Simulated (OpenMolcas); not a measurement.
# Ir⁵⁺ among point charges: CASSCF and CASPT2 levels and susceptibility, part 2 of 2

Aim: the splitting of the states of Ir⁵⁺ in the field of 6 point charges, its lowest levels with spin-orbit coupling and its magnetic susceptibility.

OpenMolcas 26.06; ANO-RCC-VDZP, DKH2, active space 4 electrons in 5 orbitals (5d), orbitals: per spin and parity. Surroundings: 6 point charges of -0.85 e arranged as a trigonal prism (D3h), 1.93 Å from the ion, with a polar angle of 57.4° against the regular 49.1°. The steps go on from the part before.

## (7) CASPT2: IPEA 0.25, imaginary shift 0.1 (closed shells correlated: 4f 5s 5p)

a.inp

```
>>> COPY JOB001 $Project.JobIph
&CASPT2
Multistate=5 1 2 3 4 5
NoMult
Frozen=23
IPEA=0.25
Imaginary=0.1
MaxIter=60
WThr=0.0 0.3 0.05
PrWF=0.5
NoMix
>>> COPY JOB002 $Project.JobIph
&CASPT2
Multistate=45 1 2 3 4 5 6 7 8 9 10 11 12 13 14 15 16 17 18 19 20 21 22
23 24 25 26 27 28 29 30 31 32 33 34 35 36 37 38 39 40 41 42 43 44 45
NoMult
Frozen=23
IPEA=0.25
Imaginary=0.1
MaxIter=60
WThr=0.0 0.3 0.05
PrWF=0.5
NoMix
>>> COPY JOB003 $Project.JobIph
&CASPT2
Multistate=50 1 2 3 4 5 6 7 8 9 10 11 12 13 14 15 16 17 18 19 20 21 22
23 24 25 26 27 28 29 30 31 32 33 34 35 36 37 38 39 40 41 42 43 44 45 46
47 48 49 50
NoMult
Frozen=23
IPEA=0.25
Imaginary=0.1
MaxIter=60
WThr=0.0 0.3 0.05
PrWF=0.5
NoMix
```

Run with:

```console
> OMP_NUM_THREADS=1 MOLCAS_MEM=1689 MOLCAS_PROJECT=a pymolcas a.inp > a.log
```

Log:

```text
Orbital specifications:
      -----------------------

      Symmetry species                           1
                                                 a
      Frozen orbitals                           23
      Inactive orbitals                         11
      Active orbitals                            5
      Secondary orbitals                        20
      Deleted orbitals                           0
      Number of basis functions                 59
Type of calculation                        SS-CASPT2
      Fock operator                              state-specific
      IPEA shift                                 0.25
      Real shift                                 0.00
      Imaginary shift                            0.10
      The input orbitals will be transformed to quasi-canonical
Reference energy:      -17812.1643197275
      E2 (Non-variational):      -0.2117074397
      Shift correction:          -0.0000715862
      E2 (Variational):          -0.2117790259
      Total energy:          -17812.3760987535
      Residual norm:              0.0000009202
      Reference weight:           0.96419
      Contributions to the CASPT2 correlation energy
      Active & Virtual Only:         -0.0214589748
      One Inactive Excited:          -0.0886485672
      Two Inactive Excited:          -0.1015998977
Reference energy:      -17812.1643197275
      E2 (Non-variational):      -0.2118976110
      Shift correction:          -0.0000718645
      E2 (Variational):          -0.2119694755
      Total energy:          -17812.3762892030
      Residual norm:              0.0000009425
      Reference weight:           0.96411
      Contributions to the CASPT2 correlation energy
      Active & Virtual Only:         -0.0214601525
      One Inactive Excited:          -0.0888375050
      Two Inactive Excited:          -0.1015999535
::    CASPT2 Root  1     Total energy: -17812.37609875
::    CASPT2 Root  2     Total energy: -17812.37628920
::    CASPT2 Root  3     Total energy: -17812.37503554
::    CASPT2 Root  4     Total energy: -17812.37503530
::    CASPT2 Root  5     Total energy: -17812.36133866
Orbital specifications:
      -----------------------

      Symmetry species                           1
                                                 a
      Frozen orbitals                           23
      Inactive orbitals                         11
      Active orbitals                            5
      Secondary orbitals                        20
      Deleted orbitals                           0
      Number of basis functions                 59
Type of calculation                        SS-CASPT2
      Fock operator                              state-specific
      IPEA shift                                 0.25
      Real shift                                 0.00
      Imaginary shift                            0.10
      The input orbitals will be transformed to quasi-canonical
Reference energy:      -17812.0830959007
      E2 (Non-variational):      -0.2135858402
      Shift correction:          -0.0000761231
      E2 (Variational):          -0.2136619633
      Total energy:          -17812.2967578640
      Residual norm:              0.0000003399
      Reference weight:           0.96369
      Contributions to the CASPT2 correlation energy
      Active & Virtual Only:         -0.0223891034
      One Inactive Excited:          -0.0895393651
      Two Inactive Excited:          -0.1016573717
Reference energy:      -17812.0787841932
      E2 (Non-variational):      -0.2145675894
      Shift correction:          -0.0000794184
      E2 (Variational):          -0.2146470078
      Total energy:          -17812.2934312010
      Residual norm:              0.0000004653
      Reference weight:           0.96305
      Contributions to the CASPT2 correlation energy
      Active & Virtual Only:         -0.0218326711
      One Inactive Excited:          -0.0922295264
      Two Inactive Excited:          -0.1005053919
::    CASPT2 Root  1     Total energy: -17812.29675786
::    CASPT2 Root  2     Total energy: -17812.29343120
::    CASPT2 Root  3     Total energy: -17812.29343097
::    CASPT2 Root  4     Total energy: -17812.29235408
::    CASPT2 Root  5     Total energy: -17812.29230614
::    CASPT2 Root  6     Total energy: -17812.29037434
::    CASPT2 Root  7     Total energy: -17812.29037459
::    CASPT2 Root  8     Total energy: -17812.28781515
::    CASPT2 Root  9     Total energy: -17812.28783902
::    CASPT2 Root 10     Total energy: -17812.28424234
::    CASPT2 Root 11     Total energy: -17812.28422787
::    CASPT2 Root 12     Total energy: -17812.28586522
::    CASPT2 Root 13     Total energy: -17812.28546879
::    CASPT2 Root 14     Total energy: -17812.28546946
::    CASPT2 Root 15     Total energy: -17812.28000542
::    CASPT2 Root 16     Total energy: -17812.28000690
::    CASPT2 Root 17     Total energy: -17812.27720442
::    CASPT2 Root 18     Total energy: -17812.27725194
::    CASPT2 Root 19     Total energy: -17812.27497291
::    CASPT2 Root 20     Total energy: -17812.27494264
::    CASPT2 Root 21     Total energy: -17812.27651634
::    CASPT2 Root 22     Total energy: -17812.27303671
::    CASPT2 Root 23     Total energy: -17812.27289300
::    CASPT2 Root 24     Total energy: -17812.27255589
::    CASPT2 Root 25     Total energy: -17812.27256112
::    CASPT2 Root 26     Total energy: -17812.26672122
::    CASPT2 Root 27     Total energy: -17812.26447219
::    CASPT2 Root 28     Total energy: -17812.26447266
::    CASPT2 Root 29     Total energy: -17812.26475340
::    CASPT2 Root 30     Total energy: -17812.26475296
Orbital specifications:
      -----------------------

      Symmetry species                           1
                                                 a
      Frozen orbitals                           23
      Inactive orbitals                         11
      Active orbitals                            5
      Secondary orbitals                        20
      Deleted orbitals                           0
      Number of basis functions                 59
Type of calculation                        SS-CASPT2
      Fock operator                              state-specific
      IPEA shift                                 0.25
      Real shift                                 0.00
      Imaginary shift                            0.10
      The input orbitals will be transformed to quasi-canonical
Reference energy:      -17812.0404538970
      E2 (Non-variational):      -0.2150745878
      Shift correction:          -0.0000730138
      E2 (Variational):          -0.2151476016
      Total energy:          -17812.2556014986
      Residual norm:              0.0000002157
      Reference weight:           0.96369
      Contributions to the CASPT2 correlation energy
      Active & Virtual Only:         -0.0215920487
      One Inactive Excited:          -0.0927308472
      Two Inactive Excited:          -0.1007516919
Reference energy:      -17812.0404538970
      E2 (Non-variational):      -0.2151424823
      Shift correction:          -0.0000731611
      E2 (Variational):          -0.2152156433
      Total energy:          -17812.2556695403
      Residual norm:              0.0000002157
      Reference weight:           0.96366
      Contributions to the CASPT2 correlation energy
      Active & Virtual Only:         -0.0216641308
      One Inactive Excited:          -0.0927259807
      Two Inactive Excited:          -0.1007523707
::    CASPT2 Root  1     Total energy: -17812.25560150
::    CASPT2 Root  2     Total energy: -17812.25566954
::    CASPT2 Root  3     Total energy: -17812.25446744
::    CASPT2 Root  4     Total energy: -17812.25071063
::    CASPT2 Root  5     Total energy: -17812.25070274
::    CASPT2 Root  6     Total energy: -17812.25073229
::    CASPT2 Root  7     Total energy: -17812.25074902
::    CASPT2 Root  8     Total energy: -17812.24744922
::    CASPT2 Root  9     Total energy: -17812.24744906
::    CASPT2 Root 10     Total energy: -17812.24585384
::    CASPT2 Root 11     Total energy: -17812.24581802
::    CASPT2 Root 12     Total energy: -17812.24406330
::    CASPT2 Root 13     Total energy: -17812.24403260
::    CASPT2 Root 14     Total energy: -17812.23832727
::    CASPT2 Root 15     Total energy: -17812.23924612
::    CASPT2 Root 16     Total energy: -17812.23924678
::    CASPT2 Root 17     Total energy: -17812.23316863
::    CASPT2 Root 18     Total energy: -17812.23296573
::    CASPT2 Root 19     Total energy: -17812.23865927
::    CASPT2 Root 20     Total energy: -17812.23877439
::    CASPT2 Root 21     Total energy: -17812.23454273
::    CASPT2 Root 22     Total energy: -17812.23449083
::    CASPT2 Root 23     Total energy: -17812.22596251
::    CASPT2 Root 24     Total energy: -17812.22396335
::    CASPT2 Root 25     Total energy: -17812.22396475
::    CASPT2 Root 26     Total energy: -17812.21358858
::    CASPT2 Root 27     Total energy: -17812.21349858
::    CASPT2 Root 28     Total energy: -17812.20870378
::    CASPT2 Root 29     Total energy: -17812.19723921
::    CASPT2 Root 30     Total energy: -17812.19479626
```

This run: 25 s of run time, 1 thread of Intel Xeon Platinum 8488C (Sapphire Rapids), shared host.

SS-CASPT2: lowest energy less the reference's lowest, -0.2119 hartree; reference weights 0.954 to 0.964.

States without spin-orbit coupling:

| state | degeneracy | E (cm-1) | free-ion L (%) |
| --- | --- | --- | --- |
| 5E | 2 | 0 | D (100) |
| 5E | 2 | 254 | D (100) |
| 5A1 | 1 | 3260 | D (100) |
| 3A2 | 1 | 17434 | H (76) |
| 3E | 2 | 18164 | H (92) |
| 3A2 | 1 | 18401 | H (60) |
| 3A1 | 1 | 18411 | H (60) |
| 3E | 2 | 18835 | H (100) |
| 3E | 2 | 19394 | H (95) |
| 3A2 | 1 | 19825 | F (42) |
| 3E | 2 | 19912 | P (71) |
| 3E | 2 | 20183 | H (91) |
| 3E | 2 | 21111 | F (77) |
| 3E | 2 | 21720 | F (79) |
| 3A2 | 1 | 21877 | P (53) |
| 3A1 | 1 | 22215 | G (55) |
| 3A2 | 1 | 22222 | G (52) |
| 3A2 | 1 | 22640 | F (53) |
| 3A1 | 1 | 22672 | F (55) |
| 3E | 2 | 22745 | G (83) |
| 3A1 | 1 | 24026 | G (95) |
| 3E | 2 | 24458 | G (74) |
| 3E | 2 | 24520 | G (91) |
| 1E | 2 | 26460 | I (72) |

With spin-orbit coupling:

| E (cm-1) | Degeneracy | Label | 2S+1 | g |
| --- | --- | --- | --- | --- |
| 0 | 1 | A1 | 5 |  |
| 5430 | 1 | A2 | 5 |  |
| 6190 | 2 | E | 5 | 0.00 0.00 2.64 |
| 10580 | 2 | E | 5 | 0.00 0.00 3.46 |
| 11010 | 2 | E | 5 | 0.00 0.00 5.22 |
| 11130 | 1 | A1 | 5 |  |
| 14250 | 1 | A2 | 5 |  |
| 14260 | 1 | A1 | 5 |  |
| 14260 | 1 | A2 | 5 |  |
| 14550 | 2 | E | 5 | 0.00 0.00 2.08 |
| 15160 | 2 | E | 5 | 0.00 0.00 5.21 |
| 16470 | 2 | E | 5 | 0.00 0.00 11.04 |
| 16690 | 1 | A1 | 5 |  |
| 16690 | 1 | A2 | 5 |  |
| 17560 | 2 | E | 5 | 0.00 0.00 6.60 |
| 17640 | 1 | A1 | 5 |  |
| 17690 | 2 | E | 5 | 0.00 0.00 3.31 |
| 23390 | 1 | A1 | 3 |  |
| 25730 | 2 | E | 3 | 0.00 0.00 3.56 |
| 25790 | 2 | E | 3 | 0.00 0.00 1.98 |
| 25990 | 2 | E | 3 | 0.00 0.00 7.79 |
| 26240 | 1 | A1 | 3 |  |
| 26570 | 1 | A1 | 3 |  |
| 26570 | 1 | A2 | 3 |  |

Powder χT (cm³ K/mol): 0.00 at 2 K, 0.00 at 5 K, 0.00 at 10 K, 0.00 at 20 K, 0.01 at 50 K, 0.01 at 100 K, 0.02 at 150 K, 0.03 at 200 K, 0.03 at 250 K, 0.04 at 300 K.

## (8) The methods side by side

A. CASSCF
B. SS-CASPT2, IPEA 0.25, imaginary shift 0.1 (closed shells correlated: 4f 5s 5p)

| method | ground state | first state of that spin (cm-1) | first gap with spin-orbit (cm-1) | χT at 300 K |
| --- | --- | --- | --- | --- |
| A | 5E | 5E 158.8 | 4998.4 | 0.05 |
| B | 5E | 5E 254.3 | 5426.6 | 0.04 |

## (9) Summary of results

The summary covers parts 1 to 2.

```
                                            quantity                                                                           value
                                              method  SS-CASPT2, IPEA 0.25, imaginary shift 0.1 (closed shells correlated: 4f 5s 5p)
                              spin-free ground state                                                  5E, 2-fold in its orbital part
first state of the same spin within the active space                                                                  5E at 254 cm⁻¹
                                        lowest level                                                                       1-fold A1
                                          next level                                                                     5426.6 cm⁻¹
                                         χT at 300 K                                                                  0.04 cm³ K/mol
                           effective moment at 300 K                                                                         0.57 μB
```

Cost by method:

| method | time of its own steps | time with the reference |
| --- | --- | --- |
| A. CASSCF | 29 s | 29 s |
| B. SS-CASPT2, IPEA 0.25, imaginary shift 0.1, +4f 5s 5p | 25 s | 53 s |

Times are of one thread on a shared host.

What this shows: The spin-free ground state (5E) comes to 100 % from free-ion D terms and keeps the highest spin of the shell. χT at 300 K is 0.04, against 3.01 cm³ K/mol for the spin alone, so spin-orbit coupling lowers it. An active space of the d shell alone favours high spin; real ions in strong fields can be low spin. CASPT2 does not keep the components of a term degenerate, and the means are used. The field of point charges can differ much from that of real complexes. With metal d orbitals alone active, the gaps between spin states are rough; where two lie within a few thousand cm-1, their order is open. Point charges carry no covalency, so the field is a model and not that of real ligands.
